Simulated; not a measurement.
# SiO2: the cost of one run

Program: an electronic-structure code. Level of theory: DFT PBEsol, scalar-relativistic, plane waves, PAW. These are calculated values, not measurements.

16 further runs of the same task are left out: 16 set aside as unsound or not needed. Runs told in other sessions of the task aren't counted.

### Step 1. The starting structure

The structure is trigonal, space group P3_121 (No. 152). Conventional cell: a = 4.951 Å, b = 4.951 Å, c = 5.443 Å, α = 90.00°, β = 90.00°, γ = 120.00°. Si (site symmetry 2) is surrounded by 4 O at 1.62 Å. O (site symmetry 1) has 2 Si at 1.62 Å in its first shell of neighbours.

As a file:

```
CELL_PARAMETERS angstrom
4.95090 0.00000 0.00000
-2.47545 4.28760 0.00000
0.00000 0.00000 5.44299
ATOMIC_POSITIONS crystal
Si 0.47057 0.00000 0.33333
Si 0.00000 0.47057 0.66667
Si 0.52943 0.52943 0.00000
O 0.41263 0.26664 0.21425
O 0.73336 0.14600 0.54758
O 0.85400 0.58737 0.88092
O 0.26664 0.41263 0.78575
O 0.14600 0.73336 0.45242
O 0.58737 0.85400 0.11908
```

This cell was relaxed beforehand with the same method: volume 12.84 Å³/atom, gap on the mesh 5.72 eV.

### Step 2. Plan of the line

Atoms count from 1 in the order of the input.

The energy is mapped over a free internal coordinate and the cell.

The axes are (1) shift of Si1 along [1 0 0], its symmetry partners moved as symmetry demands (measured in the relaxed cell): 7 values from −0.15 Å; (2) c/a of the conventional cell at fixed volume: 7 values from 0.879 to 1.319.

Nothing else is relaxed (all other coordinates fixed). Energies count from the relaxed crystal. Points are written as (first, second).

### Step 3. The run at (−0.15 Å, 0.879)

File input.yaml:

```yaml
crystal:
  lattice:
    - [5.3332215007, 0.0, 0.0]
    - [-2.6666107504, 4.6187053036, 0.0]
    - [0.0, 0.0, 4.6905683099]
  atoms:
    - { symbol: Si, position: [0.4402753797, 0.0, 0.3333333333] }
    - { symbol: Si, position: [0.0, 0.4402753797, 0.6666666667] }
    - { symbol: Si, position: [0.5597246203, 0.5597246203, 0.0] }
    - { symbol: O, position: [0.4126348346, 0.2666388283, 0.2142498562] }
    - { symbol: O, position: [0.7333611717, 0.1459960063, 0.5475831895] }
    - { symbol: O, position: [0.8540039937, 0.5873651654, 0.8809165228] }
    - { symbol: O, position: [0.2666388283, 0.4126348346, 0.7857501438] }
    - { symbol: O, position: [0.1459960063, 0.7333611717, 0.4524168105] }
    - { symbol: O, position: [0.5873651654, 0.8540039937, 0.1190834772] }
basis:
  ecutwfc: 520.0
kpoints:
  mp_grid: { grid: [6, 6, 4] }
hamiltonian:
  xc: pbesol
  pseudopotentials: { kind: paw, paw: { folder: soft_1 } }
scf:
  occupations: { method: gaussian, width: 0.05 }
output:
  forces: true
  stress: true
  eigenvalues: true
```

Launch:

```console
> dft run input.yaml --threads 2 --pin off --max-ram 4096MiB --backend cpu --events-out ev --progress --plain --runs-dir out
```

What time and memory should one allow on 2 threads of Arm Neoverse N1, shared host?

About 11 s, with a peak of 0.38 GiB.
